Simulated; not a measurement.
**Si3Ge2H12: a spread of methods and bases**

How do the results and run time of Si3Ge2H12 respond when the settings are drawn wide?

Program: an electronic-structure code, Gaussian basis. Level of theory: the settings change from run to run. These are calculated values, not measurements.

## 1. The molecule

An earlier PBE0-D4 in a triple-zeta def2 set relaxation fixed the geometry.

SMILES `[SiH3][SiH2][GeH2][SiH2][GeH3]`, 17 atoms, charge 0, spin multiplicity 1.

Atoms are counted from 1 here; the program's logs count them from 0.

Bond lengths: Si1–Si2 2.337 Å, Si1–H6 1.488 Å, Si1–H7 1.488 Å, Si1–H8 1.488 Å, Si2–Ge3 2.382 Å, Si2–H9 1.489 Å, Si2–H10 1.490 Å, Ge3–Si4 2.381 Å, Ge3–H11 1.541 Å, Ge3–H12 1.541 Å, Si4–Ge5 2.379 Å, Si4–H13 1.489 Å, Si4–H14 1.489 Å, Ge5–H15 1.538 Å, Ge5–H16 1.538 Å, Ge5–H17 1.538 Å. Angles: Si2–Si1–H6 109.8°, Si2–Si1–H7 111.6°, Si2–Si1–H8 109.4°, H6–Si1–H7 108.8°, H6–Si1–H8 108.4°, H7–Si1–H8 108.8°, Si1–Si2–Ge3 109.4°, Si1–Si2–H9 110.4°, Si1–Si2–H10 109.4°, Ge3–Si2–H9 110.8°, Ge3–Si2–H10 108.4°, H9–Si2–H10 108.3°, Si2–Ge3–Si4 108.7°, Si2–Ge3–H11 110.2°, Si2–Ge3–H12 110.0°, Si4–Ge3–H11 109.6°, Si4–Ge3–H12 110.4°, H11–Ge3–H12 108.0° and more.

Geometry (Å):

```mol
Ge2H12Si3
  3D, bonds by distance, orders not assigned

 17 16  0  0  0  0  0  0  0  0999 V2000
    0.1334    2.6498    0.2823 Si  0  0
   -1.1025    1.2368   -1.1097 Si  0  0
    0.2646   -0.5881   -1.7988 Ge  0  0
    1.2497   -1.5745    0.1316 Si  0  0
   -0.4280   -1.9487    1.7763 Ge  0  0
    1.3054    3.1881   -0.4602 H   0  0
   -0.6877    3.7888    0.7741 H   0  0
    0.6317    1.8782    1.4534 H   0  0
   -1.6168    1.9877   -2.2886 H   0  0
   -2.2675    0.6936   -0.3567 H   0  0
   -0.5843   -1.6381   -2.5406 H   0  0
    1.3578   -0.0921   -2.7642 H   0  0
    1.9214   -2.8586   -0.2108 H   0  0
    2.2730   -0.6431    0.6822 H   0  0
    0.1477   -2.6342    3.0267 H   0  0
   -1.5451   -2.8371    1.2026 H   0  0
   -1.0529   -0.6084    2.2004 H   0  0
  1  2  8  0
  2  3  8  0
  3  4  8  0
  4  5  8  0
  1  6  8  0
  1  7  8  0
  1  8  8  0
  2  9  8  0
  2 10  8  0
  3 11  8  0
  3 12  8  0
  4 13  8  0
  4 14  8  0
  5 15  8  0
  5 16  8  0
  5 17  8  0
M  END
```

## 2. PBE0-DH/pcseg-2

This run has atoms shaken by 0.08 Å.

File in.yaml:

```yaml
crystal:
  periodic: [false, false, false]
  atoms:
    - {symbol: Si, position_ang: [0.135218, 2.712853, 0.261026]}
    - {symbol: Si, position_ang: [-1.154356, 1.367471, -1.184190]}
    - {symbol: Ge, position_ang: [0.179379, -0.536051, -1.714344]}
    - {symbol: Si, position_ang: [1.125425, -1.612443, 0.133704]}
    - {symbol: Ge, position_ang: [-0.427745, -1.996054, 1.785822]}
    - {symbol: H, position_ang: [1.199172, 3.327603, -0.488883]}
    - {symbol: H, position_ang: [-0.593684, 3.830799, 0.718485]}
    - {symbol: H, position_ang: [0.656271, 1.862386, 1.470498]}
    - {symbol: H, position_ang: [-1.569536, 2.007874, -2.355783]}
    - {symbol: H, position_ang: [-2.327460, 0.747526, -0.366241]}
    - {symbol: H, position_ang: [-0.704795, -1.724414, -2.527580]}
    - {symbol: H, position_ang: [1.333967, -0.096201, -2.761585]}
    - {symbol: H, position_ang: [1.963589, -2.926438, -0.297229]}
    - {symbol: H, position_ang: [2.304105, -0.583906, 0.665872]}
    - {symbol: H, position_ang: [0.183599, -2.697519, 2.934090]}
    - {symbol: H, position_ang: [-1.525987, -2.935960, 1.256908]}
    - {symbol: H, position_ang: [-0.989768, -0.796347, 2.225651]}
basis:
  gaussian: {orbitals: pcseg-2}
hamiltonian: {xc: {name: PBE0-DH}}
output: {forces: true}
```

On the command line:

```console
$ dft run in.yaml --threads 4 --pin off --events-out ev --progress --plain --max-ram 66560MiB --backend cuda --devices 0, --max-vram 37GiB
```

What it wrote:

```text
Functional definition: PBE0-DH
  name "PBE0-DH"
  cite "Brémond & Adamo, J. Chem. Phys. 135, 024106 (2011) doi:10.1063/1.3604569"
  cite "Perdew, Burke & Ernzerhof, Phys. Rev. Lett. 77, 3865 (1996) doi:10.1103/PhysRevLett.77.3865"
  parameter a = 1/2
  parameter c = 1/8
  exchange = (1 - a)*pbe_x + a*exact_x
  correlation = (1 - c)*pbe_c + c*(mp2_os + mp2_ss)
2153 factors; integrals over basis functions are off by at most 1.1e-3 eV
mean field evaluation 1: about -136830.2579 eV, gradient 1.5e1 eV
mean field evaluation 2: about -136830.4101 eV, gradient 1.5e1 eV
mean field evaluation 4: about -136831.1096 eV, gradient 2.1e0 eV
mean field evaluation 8: about -136831.1176 eV, gradient 6.5e-2 eV
mean field evaluation 16: about -136831.1176 eV, gradient 2.1e-5 eV
mean field -136831.11762645 eV, -5028.4508253093 hartree, gradient 5.3e-6 eV, S^2 0.000000; 0 other end points of the search recorded, 0 dependent functions left out
33 core orbitals not correlated: weight in the atoms' cores, before any rotation towards them, 1.000 or more for the frozen orbitals, at most 0.000 for the correlated occupied ones
reference -136831.11767101 eV, -5028.4508269469 hartree; 26, 26 occupied and 297, 297 virtual orbitals, 2153 factors
second order -26.66944235 eV of doubles, -0.00000000 eV of singles
the calculation of the forces begins
Total energy: -136834.45135130 eV, -5028.5733374381 hartree
Atom 0 at     0.135218     2.712853     0.261026 Å, force     0.317531    -1.811364     0.536880 eV/Å
Atom 1 at    -1.154356     1.367471    -1.184190 Å, force     0.083033    -1.630310     2.463616 eV/Å
Atom 2 at     0.179379    -0.536051    -1.714344 Å, force    -0.208809    -0.925174    -2.183111 eV/Å
Atom 3 at     1.125425    -1.612443     0.133704 Å, force     3.392524     0.062034    -0.186839 eV/Å
Atom 4 at    -0.427745    -1.996054     1.785822 Å, force     0.239045    -2.624195    -1.057491 eV/Å
Atom 5 at     1.199172     3.327603    -0.488883 Å, force     0.846858     0.060856    -0.399609 eV/Å
Atom 6 at    -0.593684     3.830799     0.718485 Å, force    -0.950781     1.030703     0.696029 eV/Å
Atom 7 at     0.656271     1.862386     1.470498 Å, force    -0.407298     0.735209    -1.085777 eV/Å
Atom 8 at    -1.569536     2.007874    -2.355783 Å, force    -0.639981     0.857770    -1.404695 eV/Å
Atom 9 at    -2.327460     0.747526    -0.366241 Å, force     0.708859     0.641880    -0.693786 eV/Å
Atom 10 at    -0.704795    -1.724414    -2.527580 Å, force     0.865790     1.399320     0.864540 eV/Å
Atom 11 at     1.333967    -0.096201    -2.761585 Å, force    -0.807984    -0.346019     0.808709 eV/Å
Atom 12 at     1.963589    -2.926438    -0.297229 Å, force    -1.124817     1.421978     0.457321 eV/Å
Atom 13 at     2.304105    -0.583906     0.665872 Å, force    -1.557319    -1.283633    -0.527209 eV/Å
Atom 14 at     0.183599    -2.697519     2.934090 Å, force     0.479689    -0.449634     0.808991 eV/Å
Atom 15 at    -1.525987    -2.935960     1.256908 Å, force     0.059913     0.167436    -0.021153 eV/Å
Atom 16 at    -0.989768    -0.796347     2.225651 Å, force    -1.296254     2.693141     0.923585 eV/Å
Dipole moment:    -0.134468     0.159403     0.077237 e Å
```

It took 21 s on 1 × H100 (card shared with other runs) with 4 threads of AMD EPYC 7R13, shared host; peak host memory 2 GiB.

Largest force 3.398 eV/Å, dipole 1.07 D.

## 3. PBE0/def2-SVP

Options: atoms shaken by 0.03 Å, D3(BJ) with three-body dispersion, the search for lower states set to full.

File in.yaml:

```yaml
crystal:
  periodic: [false, false, false]
  atoms:
    - {symbol: Si, position_ang: [0.130805, 2.666789, 0.289307]}
    - {symbol: Si, position_ang: [-1.109360, 1.230371, -1.114517]}
    - {symbol: Ge, position_ang: [0.290204, -0.585859, -1.784014]}
    - {symbol: Si, position_ang: [1.239937, -1.608663, 0.132466]}
    - {symbol: Ge, position_ang: [-0.412133, -1.982790, 1.829197]}
    - {symbol: H, position_ang: [1.272178, 3.204314, -0.506125]}
    - {symbol: H, position_ang: [-0.756604, 3.779122, 0.754782]}
    - {symbol: H, position_ang: [0.606820, 1.810197, 1.475779]}
    - {symbol: H, position_ang: [-1.645287, 1.988727, -2.294874]}
    - {symbol: H, position_ang: [-2.279454, 0.692031, -0.346351]}
    - {symbol: H, position_ang: [-0.577818, -1.623146, -2.533311]}
    - {symbol: H, position_ang: [1.377994, -0.066824, -2.752894]}
    - {symbol: H, position_ang: [1.910238, -2.818066, -0.225142]}
    - {symbol: H, position_ang: [2.322315, -0.605126, 0.690691]}
    - {symbol: H, position_ang: [0.159291, -2.627904, 2.988449]}
    - {symbol: H, position_ang: [-1.521680, -2.840344, 1.223496]}
    - {symbol: H, position_ang: [-1.028877, -0.589638, 2.182131]}
basis:
  gaussian: {orbitals: def2-SVP}
hamiltonian: {xc: {name: PBE0}, dispersion: d3bjatm}
scf: {lower_state_search: full}
output: {forces: true}
```

On the command line:

```console
$ dft run in.yaml --threads 4 --pin off --events-out ev --progress --plain --max-ram 66560MiB --backend cpu
```

What it wrote:

```text
Functional definition: PBE0
  name "PBE0"
  cite "Adamo & Barone, J. Chem. Phys. 110, 6158 (1999) doi:10.1063/1.478522"
  cite "Perdew, Burke & Ernzerhof, Phys. Rev. Lett. 77, 3865 (1996) doi:10.1103/PhysRevLett.77.3865"
  parent pbe
  parameter a = 0.25
  parameter kappa = 0.804
  parameter beta = 0.06672455060314922
  exchange = (1 - a)*pbe_x(kappa = kappa, mu = beta*pi^2/3) + a*exact_x
  correlation = pbe_c(beta = beta)
1754 factors; integrals over basis functions are off by at most 1.2e-3 eV
mean field evaluation 1: about -136817.9795 eV, gradient 2.0e1 eV
mean field evaluation 2: about -136818.0462 eV, gradient 1.9e1 eV
mean field evaluation 4: about -136818.6548 eV, gradient 2.6e0 eV
mean field evaluation 8: about -136818.6645 eV, gradient 1.4e-1 eV
mean field evaluation 16: about -136818.6645 eV, gradient 4.3e-5 eV
mean field -136818.66450805 eV, -5027.9931816491 hartree, gradient 4.3e-5 eV, S^2 0.000000; 0 other end points of the search recorded, 0 dependent functions left out
the calculation of the forces begins
reference -136818.66454753 eV, -5027.9931831001 hartree; 59, 59 occupied and 119, 119 virtual orbitals, 1754 factors
Total energy: -136819.14837426 eV, -5028.0109634045 hartree
Atom 0 at     0.130805     2.666789     0.289307 Å, force    -0.215274    -0.657806     0.237361 eV/Å
Atom 1 at    -1.109360     1.230371    -1.114517 Å, force     0.046775     0.138419     0.114448 eV/Å
Atom 2 at     0.290204    -0.585859    -1.784014 Å, force    -0.232120     0.046864    -0.195935 eV/Å
Atom 3 at     1.239937    -1.608663     0.132466 Å, force     0.232155     1.933953     0.921760 eV/Å
Atom 4 at    -0.412133    -1.982790     1.829197 Å, force    -0.650327     1.394590    -1.735768 eV/Å
Atom 5 at     1.272178     3.204314    -0.506125 Å, force     0.115518     0.049472     0.124515 eV/Å
Atom 6 at    -0.756604     3.779122     0.754782 Å, force     0.143733     0.005888     0.078551 eV/Å
Atom 7 at     0.606820     1.810197     1.475779 Å, force    -0.114158     0.530055    -0.505757 eV/Å
Atom 8 at    -1.645287     1.988727    -2.294874 Å, force     0.058583    -0.066023     0.034618 eV/Å
Atom 9 at    -2.279454     0.692031    -0.346351 Å, force     0.034230    -0.022245    -0.018063 eV/Å
Atom 10 at    -0.577818    -1.623146    -2.533311 Å, force     0.056115     0.012516    -0.023340 eV/Å
Atom 11 at     1.377994    -0.066824    -2.752894 Å, force    -0.023097    -0.056726     0.066106 eV/Å
Atom 12 at     1.910238    -2.818066    -0.225142 Å, force     0.643743    -1.197899    -0.328949 eV/Å
Atom 13 at     2.322315    -0.605126     0.690691 Å, force    -0.786739    -0.755073    -0.370058 eV/Å
Atom 14 at     0.159291    -2.627904     2.988449 Å, force     0.713428    -0.826635     1.602939 eV/Å
Atom 15 at    -1.521680    -2.840344     1.223496 Å, force    -0.180247    -0.155197    -0.016974 eV/Å
Atom 16 at    -1.028877    -0.589638     2.182131 Å, force     0.157682    -0.374153     0.014545 eV/Å
Dipole moment:     0.016947    -0.054724     0.061361 e Å
```

It took 4.5 s on 4 threads of AMD EPYC 7R13, shared host; peak memory 0.89 GiB.

Largest force 2.320 eV/Å, dipole 0.40 D.

## 4. CAM-B3LYP/def2-TZVPP

Set apart from the defaults: atoms shaken by 0.15 Å, D3(BJ) dispersion.

File in.yaml:

```yaml
crystal:
  periodic: [false, false, false]
  atoms:
    - {symbol: Si, position_ang: [0.171041, 2.546608, 0.269798]}
    - {symbol: Si, position_ang: [-1.194993, 1.468498, -1.049169]}
    - {symbol: Ge, position_ang: [0.074384, -0.584266, -1.778490]}
    - {symbol: Si, position_ang: [1.213249, -1.772983, 0.121527]}
    - {symbol: Ge, position_ang: [-0.404635, -1.880849, 1.738855]}
    - {symbol: H, position_ang: [1.345108, 2.892633, -0.504922]}
    - {symbol: H, position_ang: [-0.702731, 3.739413, 0.720911]}
    - {symbol: H, position_ang: [0.414398, 1.898650, 1.680398]}
    - {symbol: H, position_ang: [-1.835570, 1.887640, -2.549780]}
    - {symbol: H, position_ang: [-2.322289, 0.720328, -0.513956]}
    - {symbol: H, position_ang: [-0.588022, -1.578182, -2.619142]}
    - {symbol: H, position_ang: [1.142851, -0.253777, -2.791255]}
    - {symbol: H, position_ang: [1.850858, -2.932258, -0.184910]}
    - {symbol: H, position_ang: [2.465279, -0.650212, 0.715375]}
    - {symbol: H, position_ang: [-0.177375, -2.576466, 3.072864]}
    - {symbol: H, position_ang: [-1.487635, -2.771277, 0.882738]}
    - {symbol: H, position_ang: [-1.224784, -0.725983, 2.182096]}
basis:
  gaussian: {orbitals: def2-TZVPP}
hamiltonian: {xc: {name: CAM-B3LYP}, dispersion: d3bj}
output: {forces: true}
```

On the command line:

```console
$ dft run in.yaml --threads 4 --pin off --events-out ev --progress --plain --max-ram 66560MiB --backend cuda --devices 0, --max-vram 37GiB
```

What it wrote:

```text
Functional definition: CAM-B3LYP
  name "CAM-B3LYP"
  cite "Yanai, Tew & Handy, Chem. Phys. Lett. 393, 51 (2004) doi:10.1016/j.cplett.2004.06.011"
  cite "Iikura, Tsuneda, Yanai & Hirao, J. Chem. Phys. 115, 3540 (2001) doi:10.1063/1.1383587"
  cite "Becke, Phys. Rev. A 38, 3098 (1988) doi:10.1103/PhysRevA.38.3098"
  cite "Lee, Yang & Parr, Phys. Rev. B 37, 785 (1988) doi:10.1103/PhysRevB.37.785"
  cite "Vosko, Wilk & Nusair, Can. J. Phys. 58, 1200 (1980) doi:10.1139/p80-159"
  parameter alpha = 0.19
  parameter beta = 0.46
  parameter omega = 0.33/bohr
  parameter ac = 0.81
  # Exact exchange under (alpha + beta erf(omega r))/r, Becke's under what is left of 1/r.
  exchange = (1 - alpha - beta)*b88_x + beta*b88_x_sr(omega) + alpha*exact_x + beta*exact_x_lr(omega)
  correlation = (1 - ac)*vwn5_c + ac*lyp_c
2359 factors; their error is unknown
601 factors; integrals over basis functions are off by at most 1.4e-5 eV
mean field evaluation 1: about -136868.8475 eV, gradient 2.5e1 eV
mean field evaluation 2: about -136869.3636 eV, gradient 2.3e1 eV
mean field evaluation 4: about -136869.6949 eV, gradient 5.7e-1 eV
mean field evaluation 8: about -136870.1244 eV, gradient 2.6e-1 eV
mean field evaluation 16: about -136870.1245 eV, gradient 3.8e-5 eV
mean field -136870.12446742 eV, -5029.8843002754 hartree, gradient 3.8e-5 eV, S^2 0.000000; 0 other end points of the search recorded, 0 dependent functions left out
the calculation of the forces begins
reference -136870.12465948 eV, -5029.8843073333 hartree; 59, 59 occupied and 331, 331 virtual orbitals, 2359 factors
Total energy: -136870.65795966 eV, -5029.9039057534 hartree
Atom 0 at     0.171041     2.546608     0.269798 Å, force    -0.481375     1.621416     3.006611 eV/Å
Atom 1 at    -1.194993     1.468498    -1.049169 Å, force    -1.414579    -2.805485    -4.034758 eV/Å
Atom 2 at     0.074384    -0.584266    -1.778490 Å, force     0.901013     0.870514     1.490979 eV/Å
Atom 3 at     1.213249    -1.772983     0.121527 Å, force     0.775897     5.391497     0.424297 eV/Å
Atom 4 at    -0.404635    -1.880849     1.738855 Å, force    -1.580243    -1.890956    -0.290113 eV/Å
Atom 5 at     1.345108     2.892633    -0.504922 Å, force     0.493781     0.211554    -0.018585 eV/Å
Atom 6 at    -0.702731     3.739413     0.720911 Å, force     0.892174    -0.359793    -0.435301 eV/Å
Atom 7 at     0.414398     1.898650     1.680398 Å, force     0.016151     0.160203    -1.550371 eV/Å
Atom 8 at    -1.835570     1.887640    -2.549780 Å, force     1.157207     0.054592     2.153248 eV/Å
Atom 9 at    -2.322289     0.720328    -0.513956 Å, force    -0.411455     0.184367     0.671170 eV/Å
Atom 10 at    -0.588022    -1.578182    -2.619142 Å, force    -1.237189    -1.021822    -0.506169 eV/Å
Atom 11 at     1.142851    -0.253777    -2.791255 Å, force     0.671959     0.453595    -0.145724 eV/Å
Atom 12 at     1.850858    -2.932258    -0.184910 Å, force     1.126931    -2.489268    -0.566048 eV/Å
Atom 13 at     2.465279    -0.650212     0.715375 Å, force    -1.762250    -1.671139    -0.947873 eV/Å
Atom 14 at    -0.177375    -2.576466     3.072864 Å, force     0.299176    -0.319221     0.036232 eV/Å
Atom 15 at    -1.487635    -2.771277     0.882738 Å, force     0.729620     0.548844     0.838664 eV/Å
Atom 16 at    -1.224784    -0.725983     2.182096 Å, force    -0.176816     1.061100    -0.126260 eV/Å
Dipole moment:     0.031682     0.257030     0.043196 e Å
```

Run time: 11 s. Hardware: 1 × H100 (card shared with other runs) with 4 threads of AMD EPYC 7R13, shared host; peak host memory 1.1 GiB.

Largest force 5.464 eV/Å, dipole 1.26 D.

## 5. RPA/def2-TZVPD

Set apart from the defaults: atoms shaken by 0.15 Å, high accuracy.

File in.yaml:

```yaml
crystal:
  periodic: [false, false, false]
  atoms:
    - {symbol: Si, position_ang: [-0.012141, 2.651057, 0.166841]}
    - {symbol: Si, position_ang: [-0.919713, 1.293090, -1.135759]}
    - {symbol: Ge, position_ang: [0.273758, -0.562952, -1.965100]}
    - {symbol: Si, position_ang: [1.409750, -1.860675, 0.140770]}
    - {symbol: Ge, position_ang: [-0.286480, -2.158239, 1.996719]}
    - {symbol: H, position_ang: [1.425428, 3.229161, -0.268737]}
    - {symbol: H, position_ang: [-0.798491, 4.043091, 0.789778]}
    - {symbol: H, position_ang: [0.629677, 1.880424, 1.654227]}
    - {symbol: H, position_ang: [-1.460538, 1.830090, -2.062702]}
    - {symbol: H, position_ang: [-2.216946, 0.772174, -0.234011]}
    - {symbol: H, position_ang: [-0.572463, -1.894254, -2.687590]}
    - {symbol: H, position_ang: [1.335054, -0.038881, -2.788389]}
    - {symbol: H, position_ang: [1.853380, -2.764991, -0.361425]}
    - {symbol: H, position_ang: [2.677920, -0.660441, 0.485596]}
    - {symbol: H, position_ang: [-0.023648, -2.874722, 3.186252]}
    - {symbol: H, position_ang: [-1.390410, -2.869979, 1.537039]}
    - {symbol: H, position_ang: [-1.006189, -0.531581, 2.084257]}
basis:
  gaussian: {orbitals: def2-TZVPD}
hamiltonian: {xc: {name: HF}}
correlation: {method: rpa}
accuracy: high
```

The command is unchanged.

What it wrote:

```text
Functional definition: HF
  name "HF"
  cite "Fock, Z. Phys. 61, 126 (1930) doi:10.1007/BF01340294"
  parent pbe
  exchange = exact_x
  correlation = 0
5919 factors; integrals over basis functions are off by at most 1.7e-8 eV
mean field evaluation 1: about -136713.9624 eV, gradient 2.2e1 eV
mean field evaluation 2: about -136714.0726 eV, gradient 2.2e1 eV
mean field evaluation 4: about -136716.8491 eV, gradient 4.9e0 eV
mean field evaluation 8: about -136716.8971 eV, gradient 1.9e-1 eV
mean field evaluation 16: about -136716.8973 eV, gradient 3.6e-8 eV
mean field -136716.89733441 eV, -5024.2533069981 hartree, gradient 3.6e-8 eV, S^2 0.000000; 0 other end points of the search recorded, 0 dependent functions left out
33 core orbitals not correlated: weight in the atoms' cores, before any rotation towards them, 1.000 or more for the frozen orbitals, at most 0.000 for the correlated occupied ones
reference -136716.89733441 eV, -5024.2533069981 hartree; 26, 26 occupied and 286, 286 virtual orbitals, 5919 factors
Total energy: -136746.65065551 eV, -5025.3467213811 hartree
```

Run time: 23 s. Hardware: 1 × H100 (card shared with other runs) with 4 threads of AMD EPYC 7R13, shared host; peak host memory 3.6 GiB.

## 6. BLYP/6-31G*

Options: D3(BJ) dispersion, high accuracy.

File in.yaml:

```yaml
crystal:
  periodic: [false, false, false]
  atoms:
    - {symbol: Si, position_ang: [0.133448, 2.649765, 0.282286]}
    - {symbol: Si, position_ang: [-1.102506, 1.236802, -1.109737]}
    - {symbol: Ge, position_ang: [0.264572, -0.588124, -1.798750]}
    - {symbol: Si, position_ang: [1.249739, -1.574502, 0.131647]}
    - {symbol: Ge, position_ang: [-0.428043, -1.948725, 1.776306]}
    - {symbol: H, position_ang: [1.305407, 3.188139, -0.460155]}
    - {symbol: H, position_ang: [-0.687695, 3.788836, 0.774104]}
    - {symbol: H, position_ang: [0.631712, 1.878247, 1.453408]}
    - {symbol: H, position_ang: [-1.616805, 1.987697, -2.288590]}
    - {symbol: H, position_ang: [-2.267457, 0.693577, -0.356695]}
    - {symbol: H, position_ang: [-0.584343, -1.638145, -2.540579]}
    - {symbol: H, position_ang: [1.357848, -0.092150, -2.764209]}
    - {symbol: H, position_ang: [1.921397, -2.858622, -0.210841]}
    - {symbol: H, position_ang: [2.273010, -0.643125, 0.682158]}
    - {symbol: H, position_ang: [0.147727, -2.634199, 3.026681]}
    - {symbol: H, position_ang: [-1.545079, -2.837091, 1.202551]}
    - {symbol: H, position_ang: [-1.052943, -0.608388, 2.200405]}
basis:
  gaussian: {orbitals: "6-31G*"}
hamiltonian: {xc: {name: BLYP}, dispersion: d3bj}
accuracy: high
```

On the command line:

```console
$ dft run in.yaml --threads 4 --pin off --events-out ev --progress --plain --max-ram 66560MiB --backend cpu
```

What it wrote:

```text
Functional definition: BLYP
  name "BLYP"
  cite "Becke, Phys. Rev. A 38, 3098 (1988) doi:10.1103/PhysRevA.38.3098"
  cite "Lee, Yang & Parr, Phys. Rev. B 37, 785 (1988) doi:10.1103/PhysRevB.37.785"
  parameter beta = 0.0042
  parameter a = 0.04918
  parameter b = 0.132
  parameter c = 0.2533
  parameter d = 0.349
  exchange = b88_x(beta = beta)
  correlation = lyp_c(a = a, b = b, c = c, d = d)
3289 factors; integrals over basis functions are off by at most 1.7e-8 eV
mean field evaluation 1: about -136847.4394 eV, gradient 3.2e1 eV
mean field evaluation 2: about -136848.7268 eV, gradient 3.2e1 eV
mean field evaluation 4: about -136849.7041 eV, gradient 8.9e-1 eV
mean field evaluation 8: about -136849.6826 eV, gradient 3.2e-2 eV
mean field evaluation 16: about -136849.6826 eV, gradient 8.4e-6 eV
mean field -136849.68259628 eV, -5029.1330753668 hartree, gradient 4.0e-8 eV, S^2 0.000000; 0 other end points of the search recorded, 0 dependent functions left out
reference -136849.68268380 eV, -5029.1330785830 hartree; 59, 59 occupied and 92, 92 virtual orbitals, 3289 factors
Total energy: -136850.82318211 eV, -5029.1749911228 hartree
```

Wall time 6 s (4 threads of AMD EPYC 7R13, shared host); peak memory 0.89 GiB.

(Continued in part 2 of 2.)
